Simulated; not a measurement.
# C2H8BNO2: one molecule under many settings, part 2 of 2

Gaussian basis; the settings change from run to run. The steps go on from the part before.

### 6 rPW86-PBE/ANO-RCC-VTZP

Contents of in.yaml:

```yaml
crystal:
  periodic: [false, false, false]
  atoms:
    - {symbol: C, position_ang: [-1.955996, 0.499190, -0.251694]}
    - {symbol: O, position_ang: [-0.637988, 0.491102, 0.229287]}
    - {symbol: B, position_ang: [0.285494, -0.397302, -0.264512]}
    - {symbol: N, position_ang: [-0.009401, -1.346264, -1.267194]}
    - {symbol: O, position_ang: [1.557817, -0.365985, 0.237757]}
    - {symbol: C, position_ang: [1.900930, 0.562016, 1.239906]}
    - {symbol: H, position_ang: [-2.506114, 1.278319, 0.277422]}
    - {symbol: H, position_ang: [-2.457337, -0.459054, -0.071510]}
    - {symbol: H, position_ang: [-1.992797, 0.720315, -1.324924]}
    - {symbol: H, position_ang: [0.693629, -1.978926, -1.602079]}
    - {symbol: H, position_ang: [-0.906258, -1.451863, -1.700762]}
    - {symbol: H, position_ang: [1.763173, 1.592104, 0.897931]}
    - {symbol: H, position_ang: [1.299699, 0.419118, 2.142715]}
    - {symbol: H, position_ang: [2.952350, 0.408032, 1.486256]}
basis:
  gaussian: {orbitals: ANO-RCC-VTZP}
hamiltonian: {xc: {name: rPW86-PBE}}
```

On the command line:

```bash
> dft run in.yaml --threads 4 --pin off --events-out ev --progress --plain --max-ram 11315MiB
```

Output:

```text
Functional definition: rPW86-PBE
  name "rPW86-PBE"
  cite "Murray, Lee & Langreth, J. Chem. Theory Comput. 5, 2754 (2009) doi:10.1021/ct900365q"
  cite "Perdew, Burke & Ernzerhof, Phys. Rev. Lett. 77, 3865 (1996) doi:10.1103/PhysRevLett.77.3865"
  parent pbe
  exchange = rpw86_x
  correlation = pbe_c
1827 factors; their error is unknown
mean field evaluation 1: about -8473.4152 eV, gradient 1.1e2 eV
mean field evaluation 2: about -8393.4116 eV, gradient 1.9e2 eV
mean field evaluation 4: about -8493.4700 eV, gradient 2.0e1 eV
mean field evaluation 8: about -8494.2671 eV, gradient 3.7e-1 eV
mean field evaluation 16: about -8494.2205 eV, gradient 6.6e-4 eV
mean field -8494.22051262 eV, -312.1568462494 hartree, gradient 8.0e-5 eV, S^2 0.000000; 0 other end points of the search recorded, 0 dependent functions left out
reference -8494.22071384 eV, -312.1568536442 hartree; 24, 24 occupied and 268, 268 virtual orbitals, 1827 factors
Total energy: -8494.22071384 eV, -312.1568536442 hartree
Relativity: scalar
```

Run time: 16 s. Hardware: 4 threads of Arm Neoverse V1, shared host.

### 7 r2SCAN50/aug-pcseg-2

This run has a grid of angular degree 23.

Changes to in.yaml since step 6:

```diff
@@ -18,3 +18,3 @@
 basis:
-  gaussian: {orbitals: ANO-RCC-VTZP}
-hamiltonian: {xc: {name: rPW86-PBE}}
+  gaussian: {orbitals: aug-pcseg-2, final_grid: {core_spheres: 8, valence_spheres: 7, degree: 23}}
+hamiltonian: {xc: {name: r2SCAN50}}
```

The command is unchanged.

Output, cut to the lines that bear on the results:

```text
Functional definition: r2SCAN50
  name "r2SCAN50"
  cite "Bursch, Neugebauer, Ehlert & Grimme, J. Chem. Phys. 156, 134105 (2022) doi:10.1063/5.0086040"
  cite "Furness, Kaplan, Ning, Perdew & Sun, J. Phys. Chem. Lett. 11, 8208 (2020) doi:10.1021/acs.jpclett.0c02405"
  cite "Furness, Kaplan, Ning, Perdew & Sun, J. Phys. Chem. Lett. 11, 9248 (2020) doi:10.1021/acs.jpclett.0c03077"
  parent r2scan
[...]
1829 factors; their error is unknown
[...]
mean field -8465.09959286 eV, -311.0866721871 hartree, gradient 1.5e-5 eV, S^2 0.000000; 0 other end points of the search recorded, 0 dependent functions left out
reference -8465.09960578 eV, -311.0866726617 hartree; 24, 24 occupied and 436, 436 virtual orbitals, 1829 factors
Total energy: -8465.09960578 eV, -311.0866726617 hartree
```

It took 11 s on 4 threads of Arm Neoverse V1, shared host; peak memory 1.2 GiB.

### 8 PBE-QIDH/x2c-TZVPPall

Set apart from the defaults: multiplicity 3, a point charge of 2.00 e beside it.

Changes to in.yaml since step 7:

```diff
@@ -18,3 +18,5 @@
 basis:
-  gaussian: {orbitals: aug-pcseg-2, final_grid: {core_spheres: 8, valence_spheres: 7, degree: 23}}
-hamiltonian: {xc: {name: r2SCAN50}}
+  gaussian: {orbitals: x2c-TZVPPall, point_charges: [{charge: 2.00, position_ang: [6.955, -0.124, 0.754]}]}
+magnetization: {spin_polarized: true, initial_magnetization: 2}
+hamiltonian: {xc: {name: PBE-QIDH}}
+output: {forces: true}
```

Same command.

Output, cut to the lines that bear on the results:

```text
Functional definition: PBE-QIDH
  name "PBE-QIDH"
  cite "Brémond, Sancho-García, Pérez-Jiménez & Adamo, J. Chem. Phys. 141, 031101 (2014) doi:10.1063/1.4890314"
  cite "Perdew, Burke & Ernzerhof, Phys. Rev. Lett. 77, 3865 (1996) doi:10.1103/PhysRevLett.77.3865"
[...]
1790 factors; integrals over basis functions are off by at most 1.0e-3 eV
[...]
a density is far from that of the atoms, so the factors are made again for it
1831 factors; integrals over basis functions are off by at most 1.0e-3 eV
[...]
mean field -8447.84580768 eV, -310.4526072766 hartree, gradient 5.0e-6 eV, S^2 2.007236; 7 other end points of the search recorded, 0 dependent functions left out
6 core orbitals not correlated: weight in the atoms' cores, before any rotation towards them, 1.000 or more for the frozen orbitals, at most 0.000 for the correlated occupied ones
[...]
Atom 4 at     1.557817    -0.365985     0.237757 Å, force    -0.907824    -0.494030    -0.719495 eV/Å
Atom 5 at     1.900930     0.562016     1.239906 Å, force    -0.541077     0.527469     0.432245 eV/Å
Atom 6 at    -2.506114     1.278319     0.277422 Å, force     0.202593    -0.195558    -0.100841 eV/Å
Atom 7 at    -2.457337    -0.459054    -0.071510 Å, force     0.136096     0.270938     0.005630 eV/Å
Atom 8 at    -1.992797     0.720315    -1.324924 Å, force     0.033619    -0.011846     0.294262 eV/Å
Atom 9 at     0.693629    -1.978926    -1.602079 Å, force     1.581505    -1.250425    -0.633829 eV/Å
Atom 10 at    -0.906258    -1.451863    -1.700762 Å, force    -1.131968    -0.071070    -0.484556 eV/Å
Atom 11 at     1.763173     1.592104     0.897931 Å, force     0.000663    -0.240064    -0.008282 eV/Å
Atom 12 at     1.299699     0.419118     2.142715 Å, force     0.145501    -0.055988    -0.242698 eV/Å
Atom 13 at     2.952350     0.408032     1.486256 Å, force     0.447329    -0.282944    -0.386983 eV/Å
Dipole moment:    -1.797272     0.032851    -0.426628 e Å
```

It took 2.7 min on 4 threads of Arm Neoverse V1, shared host; peak memory 1.6 GiB.

Largest force 5.315 eV/Å, dipole 8.87 D, ⟨S²⟩ 2.007.

### 9 rPW86-PBE/x2c-TZVPPall

This run has the search for lower states set to full.

Changes to in.yaml since step 8:

```diff
@@ -18,5 +18,5 @@
 basis:
-  gaussian: {orbitals: x2c-TZVPPall, point_charges: [{charge: 2.00, position_ang: [6.955, -0.124, 0.754]}]}
-magnetization: {spin_polarized: true, initial_magnetization: 2}
-hamiltonian: {xc: {name: PBE-QIDH}}
+  gaussian: {orbitals: x2c-TZVPPall}
+hamiltonian: {xc: {name: rPW86-PBE}}
+scf: {lower_state_search: full}
 output: {forces: true}
```

Launched as before.

Output, cut to the lines that bear on the results:

```text
Functional definition: rPW86-PBE
  name "rPW86-PBE"
  cite "Murray, Lee & Langreth, J. Chem. Theory Comput. 5, 2754 (2009) doi:10.1021/ct900365q"
  cite "Perdew, Burke & Ernzerhof, Phys. Rev. Lett. 77, 3865 (1996) doi:10.1103/PhysRevLett.77.3865"
  parent pbe
[...]
1459 factors; their error is unknown
[...]
mean field -8493.87339619 eV, -312.1440899557 hartree, gradient 2.1e-5 eV, S^2 0.000000; 0 other end points of the search recorded, 0 dependent functions left out
[...]
reference -8493.87352077 eV, -312.1440945340 hartree; 24, 24 occupied and 274, 274 virtual orbitals, 1459 factors
Total energy: -8493.87352077 eV, -312.1440945340 hartree
Relativity: scalar
Atom 0 at    -1.955996     0.499190    -0.251694 Å, force    -0.607014     0.057980    -0.170899 eV/Å
Atom 1 at    -0.637988     0.491102     0.229287 Å, force     0.274121     0.381039     0.459182 eV/Å
[...]
Atom 4 at     1.557817    -0.365985     0.237757 Å, force     0.388141    -0.479929    -0.309302 eV/Å
Atom 5 at     1.900930     0.562016     1.239906 Å, force     0.217498     0.394368     0.452087 eV/Å
Atom 6 at    -2.506114     1.278319     0.277422 Å, force    -0.084559     0.080974     0.045102 eV/Å
Atom 7 at    -2.457337    -0.459054    -0.071510 Å, force    -0.087691    -0.105752     0.006994 eV/Å
Atom 8 at    -1.992797     0.720315    -1.324924 Å, force    -0.036407     0.023477    -0.130288 eV/Å
Atom 9 at     0.693629    -1.978926    -1.602079 Å, force     0.152292    -0.176115    -0.109450 eV/Å
Atom 10 at    -0.906258    -1.451863    -1.700762 Å, force    -0.210239    -0.053781    -0.128857 eV/Å
Atom 11 at     1.763173     1.592104     0.897931 Å, force    -0.002768     0.132120    -0.011944 eV/Å
Atom 12 at     1.299699     0.419118     2.142715 Å, force    -0.052638     0.006354     0.122300 eV/Å
Atom 13 at     2.952350     0.408032     1.486256 Å, force     0.112486     0.001108     0.042931 eV/Å
Dipole moment:    -0.289412    -0.054441    -0.158846 e Å
```

It took 9 s on 4 threads of Arm Neoverse V1, shared host.

Largest force 0.690 eV/Å, dipole 1.61 D.

### 10 CAM-B3LYP/def2-TZVPD

Set apart from the defaults: charge +1, multiplicity 2, D3(BJ) dispersion.

Changes to in.yaml since step 9:

```diff
@@ -18,5 +18,5 @@
 basis:
-  gaussian: {orbitals: x2c-TZVPPall}
-hamiltonian: {xc: {name: rPW86-PBE}}
-scf: {lower_state_search: full}
-output: {forces: true}
+  gaussian: {orbitals: def2-TZVPD}
+total_charge: 1
+magnetization: {spin_polarized: true, initial_magnetization: 1}
+hamiltonian: {xc: {name: CAM-B3LYP}, dispersion: d3bj}
```

Same command.

Output, cut to the lines that bear on the results:

```text
Functional definition: CAM-B3LYP
  name "CAM-B3LYP"
  cite "Yanai, Tew & Handy, Chem. Phys. Lett. 393, 51 (2004) doi:10.1016/j.cplett.2004.06.011"
  cite "Iikura, Tsuneda, Yanai & Hirao, J. Chem. Phys. 115, 3540 (2001) doi:10.1063/1.1383587"
  cite "Becke, Phys. Rev. A 38, 3098 (1988) doi:10.1103/PhysRevA.38.3098"
  cite "Lee, Yang & Parr, Phys. Rev. B 37, 785 (1988) doi:10.1103/PhysRevB.37.785"
  cite "Vosko, Wilk & Nusair, Can. J. Phys. 58, 1200 (1980) doi:10.1139/p80-159"
[...]
  # Exact exchange under (alpha + beta erf(omega r))/r, Becke's under what is left of 1/r.
[...]
1468 factors; their error is unknown
656 factors; integrals over basis functions are off by at most 5.9e-6 eV
[...]
mean field -8458.56286204 eV, -310.8464517603 hartree, gradient 3.4e-5 eV, S^2 0.768354; 4 other end points of the search recorded, 0 dependent functions left out
reference -8458.56300200 eV, -310.8464569035 hartree; 24, 23 occupied and 276, 277 virtual orbitals, 1468 factors
Total energy: -8458.74455223 eV, -310.8531287517 hartree
```

Run time: 35 s. Hardware: 4 threads of Arm Neoverse V1, shared host; peak memory 1.9 GiB.

⟨S²⟩ 0.768.

### 11 The runs in one table

```tsv
level	charge	multiplicity	geometry	functions	energy (eV)	time
PBEsol/def2-mTZVP	0	1	relaxed	148	-8428.460	3.3 s
B2GP-PLYP/aug-cc-pVTZ	0	1	shaken	460	-8449.638	2 min
PBE-QIDH/def2-mTZVP	0	1	shaken	148	-8453.354	8.5 s
wPBEh/def2-TZVP	0	1	relaxed	234	-8462.749	3.8 s
rPW86-PBE/ANO-RCC-VTZP	0	1	relaxed	292	-8494.221	16 s
r2SCAN50/aug-pcseg-2	0	1	relaxed	460	-8465.100	11 s
PBE-QIDH/x2c-TZVPPall	0	3	relaxed, point charge	298	-8459.036	2.7 min
rPW86-PBE/x2c-TZVPPall	0	1	relaxed	298	-8493.874	9 s
CAM-B3LYP/def2-TZVPD	1	2	relaxed	300	-8458.745	35 s
```

### 12 Outcome

What follows sums up all 2 parts.

```
                                         quantity                           value
                                             runs                               9
                                         quickest        PBEsol/def2-mTZVP, 3.3 s
                                          slowest  PBE-QIDH/x2c-TZVPPall, 2.7 min
spread of total energies, same state and geometry                         65.8 eV
                  dipole, same state and geometry                  1.61 to 1.64 D
```

What this shows: PBE-QIDH/x2c-TZVPPall took 49 times as long as PBEsol/def2-mTZVP. The jobs differ in tasks and options as well as level. Total energies at one charge and spin differ by 66 eV between levels, so only differences within one level mean anything. At the PBE0-D4/def2-TZVP geometry and in the same state, the sound runs without point charges leave forces up to 0.69 eV/Å (rPW86-PBE/x2c-TZVPPall), against 39.2 eV/Å where the atoms were moved.
